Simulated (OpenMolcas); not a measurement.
# Ag⁵⁺ among point charges: CASSCF and CASPT2 levels and susceptibility, part 2 of 2

How does a field of 4 point charges split the states of Ag⁵⁺, and what χT follows?

OpenMolcas 26.06; ANO-RCC-VDZP, DKH2, active space 6 electrons in 5 orbitals (4d), orbitals: per spin and parity. Surroundings: 4 point charges of -2 e arranged as a tetrahedron (Td), 1.81 Å from the ion. Earlier steps stand in the parts before.

### 7 CASPT2: IPEA 0.25, imaginary shift 0.1 (closed shells correlated: 4s 4p)

File a.inp:

```
>>> COPY JOB001 $Project.JobIph
&CASPT2
Multistate=5 1 2 3 4 5
NoMult
Frozen=14
IPEA=0.25
Imaginary=0.1
MaxIter=60
WThr=0.0 0.3 0.05
PrWF=0.5
NoMix
>>> COPY JOB002 $Project.JobIph
&CASPT2
Multistate=45 1 2 3 4 5 6 7 8 9 10 11 12 13 14 15 16 17 18 19 20 21 22
23 24 25 26 27 28 29 30 31 32 33 34 35 36 37 38 39 40 41 42 43 44 45
NoMult
Frozen=14
IPEA=0.25
Imaginary=0.1
MaxIter=60
WThr=0.0 0.3 0.05
PrWF=0.5
NoMix
>>> COPY JOB003 $Project.JobIph
&CASPT2
Multistate=50 1 2 3 4 5 6 7 8 9 10 11 12 13 14 15 16 17 18 19 20 21 22
23 24 25 26 27 28 29 30 31 32 33 34 35 36 37 38 39 40 41 42 43 44 45 46
47 48 49 50
NoMult
Frozen=14
IPEA=0.25
Imaginary=0.1
MaxIter=60
WThr=0.0 0.3 0.05
PrWF=0.5
NoMix
```

Standard output:

```text
Orbital specifications:
      -----------------------

      Symmetry species                           1
                                                 a
      Frozen orbitals                           14
      Inactive orbitals                          4
      Active orbitals                            5
      Secondary orbitals                        20
      Deleted orbitals                           0
      Number of basis functions                 43
Type of calculation                        SS-CASPT2
      Fock operator                              state-specific
      IPEA shift                                 0.25
      Real shift                                 0.00
      Imaginary shift                            0.10
      The input orbitals will be transformed to quasi-canonical
Reference energy:       -5317.1745225768
      E2 (Non-variational):      -0.2120151906
      Shift correction:          -0.0000620055
      E2 (Variational):          -0.2120771960
      Total energy:           -5317.3865997729
      Residual norm:              0.0000000519
      Reference weight:           0.96606
      Contributions to the CASPT2 correlation energy
      Active & Virtual Only:         -0.0595778808
      One Inactive Excited:          -0.1050921288
      Two Inactive Excited:          -0.0473451809
Reference energy:       -5317.1745225768
      E2 (Non-variational):      -0.2120119566
      Shift correction:          -0.0000619173
      E2 (Variational):          -0.2120738739
      Total energy:           -5317.3865964507
      Residual norm:              0.0000000500
      Reference weight:           0.96607
      Contributions to the CASPT2 correlation energy
      Active & Virtual Only:         -0.0595736568
      One Inactive Excited:          -0.1050929054
      Two Inactive Excited:          -0.0473453944
::    CASPT2 Root  1     Total energy:  -5317.38659977
::    CASPT2 Root  2     Total energy:  -5317.38659645
::    CASPT2 Root  3     Total energy:  -5317.37283910
::    CASPT2 Root  4     Total energy:  -5317.37237275
::    CASPT2 Root  5     Total energy:  -5317.37283910
Orbital specifications:
      -----------------------

      Symmetry species                           1
                                                 a
      Frozen orbitals                           14
      Inactive orbitals                          4
      Active orbitals                            5
      Secondary orbitals                        20
      Deleted orbitals                           0
      Number of basis functions                 43
Type of calculation                        SS-CASPT2
      Fock operator                              state-specific
      IPEA shift                                 0.25
      Real shift                                 0.00
      Imaginary shift                            0.10
      The input orbitals will be transformed to quasi-canonical
Reference energy:       -5317.0750916913
      E2 (Non-variational):      -0.2147478802
      Shift correction:          -0.0000614765
      E2 (Variational):          -0.2148093567
      Total energy:           -5317.2899010481
      Residual norm:              0.0000006799
      Reference weight:           0.96590
      Contributions to the CASPT2 correlation energy
      Active & Virtual Only:         -0.0581238791
      One Inactive Excited:          -0.1120217731
      Two Inactive Excited:          -0.0446022281
Reference energy:       -5317.0750916913
      E2 (Non-variational):      -0.2147739752
      Shift correction:          -0.0000614965
      E2 (Variational):          -0.2148354717
      Total energy:           -5317.2899271630
      Residual norm:              0.0000006800
      Reference weight:           0.96589
      Contributions to the CASPT2 correlation energy
      Active & Virtual Only:         -0.0581285073
      One Inactive Excited:          -0.1120422797
      Two Inactive Excited:          -0.0446031881
::    CASPT2 Root  1     Total energy:  -5317.28990105
::    CASPT2 Root  2     Total energy:  -5317.28992716
::    CASPT2 Root  3     Total energy:  -5317.28995411
::    CASPT2 Root  4     Total energy:  -5317.28478677
::    CASPT2 Root  5     Total energy:  -5317.28458089
::    CASPT2 Root  6     Total energy:  -5317.27975192
::    CASPT2 Root  7     Total energy:  -5317.27972953
::    CASPT2 Root  8     Total energy:  -5317.27976582
::    CASPT2 Root  9     Total energy:  -5317.28210297
::    CASPT2 Root 10     Total energy:  -5317.28218084
::    CASPT2 Root 11     Total energy:  -5317.28228478
::    CASPT2 Root 12     Total energy:  -5317.27611941
::    CASPT2 Root 13     Total energy:  -5317.27304933
::    CASPT2 Root 14     Total energy:  -5317.27282667
::    CASPT2 Root 15     Total energy:  -5317.27304224
::    CASPT2 Root 16     Total energy:  -5317.26842487
::    CASPT2 Root 17     Total energy:  -5317.26846318
::    CASPT2 Root 18     Total energy:  -5317.26840210
::    CASPT2 Root 19     Total energy:  -5317.26484377
::    CASPT2 Root 20     Total energy:  -5317.25847461
::    CASPT2 Root 21     Total energy:  -5317.25826492
::    CASPT2 Root 22     Total energy:  -5317.25908452
::    CASPT2 Root 23     Total energy:  -5317.25911833
::    CASPT2 Root 24     Total energy:  -5317.25912884
::    CASPT2 Root 25     Total energy:  -5317.25760161
::    CASPT2 Root 26     Total energy:  -5317.25746551
::    CASPT2 Root 27     Total energy:  -5317.25745860
::    CASPT2 Root 28     Total energy:  -5317.24846692
::    CASPT2 Root 29     Total energy:  -5317.24849223
::    CASPT2 Root 30     Total energy:  -5317.24847694
Orbital specifications:
      -----------------------

      Symmetry species                           1
                                                 a
      Frozen orbitals                           14
      Inactive orbitals                          4
      Active orbitals                            5
      Secondary orbitals                        20
      Deleted orbitals                           0
      Number of basis functions                 43
Type of calculation                        SS-CASPT2
      Fock operator                              state-specific
      IPEA shift                                 0.25
      Real shift                                 0.00
      Imaginary shift                            0.10
      The input orbitals will be transformed to quasi-canonical
Reference energy:       -5317.0231894554
      E2 (Non-variational):      -0.2157831647
      Shift correction:          -0.0000627625
      E2 (Variational):          -0.2158459272
      Total energy:           -5317.2390353826
      Residual norm:              0.0000005213
      Reference weight:           0.96549
      Contributions to the CASPT2 correlation energy
      Active & Virtual Only:         -0.0569021443
      One Inactive Excited:          -0.1177590482
      Two Inactive Excited:          -0.0411219723
Reference energy:       -5317.0231894554
      E2 (Non-variational):      -0.2160630586
      Shift correction:          -0.0000629756
      E2 (Variational):          -0.2161260343
      Total energy:           -5317.2393154896
      Residual norm:              0.0000005156
      Reference weight:           0.96541
      Contributions to the CASPT2 correlation energy
      Active & Virtual Only:         -0.0569597641
      One Inactive Excited:          -0.1179000320
      Two Inactive Excited:          -0.0412032625
::    CASPT2 Root  1     Total energy:  -5317.23903538
::    CASPT2 Root  2     Total energy:  -5317.23931549
::    CASPT2 Root  3     Total energy:  -5317.23857095
::    CASPT2 Root  4     Total energy:  -5317.23848400
::    CASPT2 Root  5     Total energy:  -5317.23878764
::    CASPT2 Root  6     Total energy:  -5317.23374867
::    CASPT2 Root  7     Total energy:  -5317.23267521
::    CASPT2 Root  8     Total energy:  -5317.23250508
::    CASPT2 Root  9     Total energy:  -5317.23277300
::    CASPT2 Root 10     Total energy:  -5317.23136576
::    CASPT2 Root 11     Total energy:  -5317.22944400
::    CASPT2 Root 12     Total energy:  -5317.22987685
::    CASPT2 Root 13     Total energy:  -5317.22951421
::    CASPT2 Root 14     Total energy:  -5317.22146848
::    CASPT2 Root 15     Total energy:  -5317.22169902
::    CASPT2 Root 16     Total energy:  -5317.22152167
::    CASPT2 Root 17     Total energy:  -5317.21937296
::    CASPT2 Root 18     Total energy:  -5317.21930951
::    CASPT2 Root 19     Total energy:  -5317.20791061
::    CASPT2 Root 20     Total energy:  -5317.20732280
::    CASPT2 Root 21     Total energy:  -5317.20773293
::    CASPT2 Root 22     Total energy:  -5317.20949915
::    CASPT2 Root 23     Total energy:  -5317.21005496
::    CASPT2 Root 24     Total energy:  -5317.20979676
::    CASPT2 Root 25     Total energy:  -5317.19123544
::    CASPT2 Root 26     Total energy:  -5317.19489669
::    CASPT2 Root 27     Total energy:  -5317.19490560
::    CASPT2 Root 28     Total energy:  -5317.19492491
::    CASPT2 Root 29     Total energy:  -5317.16891159
::    CASPT2 Root 30     Total energy:  -5317.16944338
```

This run took 9.3 s in all on 1 thread of Arm Neoverse V1, shared host.

SS-CASPT2: lowest energy less the reference's lowest, -0.2121 hartree; reference weights 0.957 to 0.966.

States without spin-orbit coupling:

```tsv
state	degeneracy	E (cm-1)	free-ion L (%)
5E	2	0	D (100)
5T2	3	3054	D (100)
3T1	3	21217	H (80)
3E	2	22368	H (98)
3T1	3	22915	H (59)
3T2	3	23451	H (82)
3A2	1	24247	F (100)
3T1	3	24938	H (46)
3T2	3	25935	F (75)
3A1	1	26722	G (100)
3T1	3	27980	G (64)
3E	2	28143	G (95)
3T1	3	28332	P (37)
3T2	3	30314	G (92)
1E	2	32356	I (92)
1T2	3	32479	I (77)
1A2	1	33547	I (100)
1T2	3	33787	G (53)
1A1	1	34070	I (60)
3E	2	34302	D (97)
1T1	3	34455	I (67)
3T2	3	35468	D (98)
1T2	3	36221	I (75)
1E	2	36709	G (94)
```

With spin-orbit coupling:

```
E (cm-1)  Degeneracy  Label  2S+1
       0           1     A1     5
     170           3     T1     5
     310           2      E     5
     760           3     T2     5
    1920           1     A2     5
    3550           3     T2     5
    4650           3     T1     5
    5070           2      E     5
    5960           3     T2     5
    6530           3     T1     5
    6900           1     A1     5
   20890           3     T2     3
   21350           2      E     3
   21860           1     A1     3
   21940           3     T1     3
   22490           3     T2     3
   23150           3     T2     3
   23230           2      E     3
   23410           3     T1     3
   23470           2      E     3
   24000           3     T1     3
   24020           1     A2     3
   24320           3     T2     3
   24740           3     T1     3
```

Powder χT (cm³ K/mol): 0.09 at 2 K, 0.22 at 5 K, 0.43 at 10 K, 0.87 at 20 K, 2.14 at 50 K, 3.58 at 100 K, 4.19 at 150 K, 4.47 at 200 K, 4.63 at 250 K, 4.73 at 300 K.

### 8 The methods side by side

A. CASSCF
B. SS-CASPT2, IPEA 0.25, imaginary shift 0.1 (closed shells correlated: 4s 4p)

```tsv
method	ground state	first state of that spin (cm-1)	first gap with spin-orbit (cm-1)	χT at 300 K
A	5E	5T2 3020	170.6	4.74
B	5E	5T2 3054	169.9	4.73
```

### 9 Outcome

What follows sums up all 2 parts.

```
                                            quantity                                                                        value
                                              method  SS-CASPT2, IPEA 0.25, imaginary shift 0.1 (closed shells correlated: 4s 4p)
                              spin-free ground state                                               5E, 2-fold in its orbital part
first state of the same spin within the active space                                                             5T2 at 3050 cm⁻¹
                                        lowest level                                                                    1-fold A1
                                          next level                                                                   169.9 cm⁻¹
                                         χT at 300 K                                                               4.73 cm³ K/mol
                           effective moment at 300 K                                                                      6.15 μB
```

Cost by method:

```tsv
method	time of its own steps	time with the reference
A. CASSCF	29 s	29 s
B. SS-CASPT2, IPEA 0.25, imaginary shift 0.1, +4s 4p	9.3 s	38 s
```

Times are of one thread on a shared host.

In words: The spin-free ground state (5E) comes to 100 % from free-ion D terms and keeps the highest spin of the shell. χT at 300 K is 4.73, against 3.01 cm³ K/mol for the spin alone, so orbital moment adds to it. An active space of the d shell alone favours high spin; real ions in strong fields can be low spin. CASPT2 does not keep the components of a term degenerate, and the means are used. An orbital doublet at a regular site is open to a Jahn-Teller distortion, which this geometry leaves out. The field of point charges can differ much from that of real complexes. Point charges carry no covalency, so the field is a model and not that of real ligands.
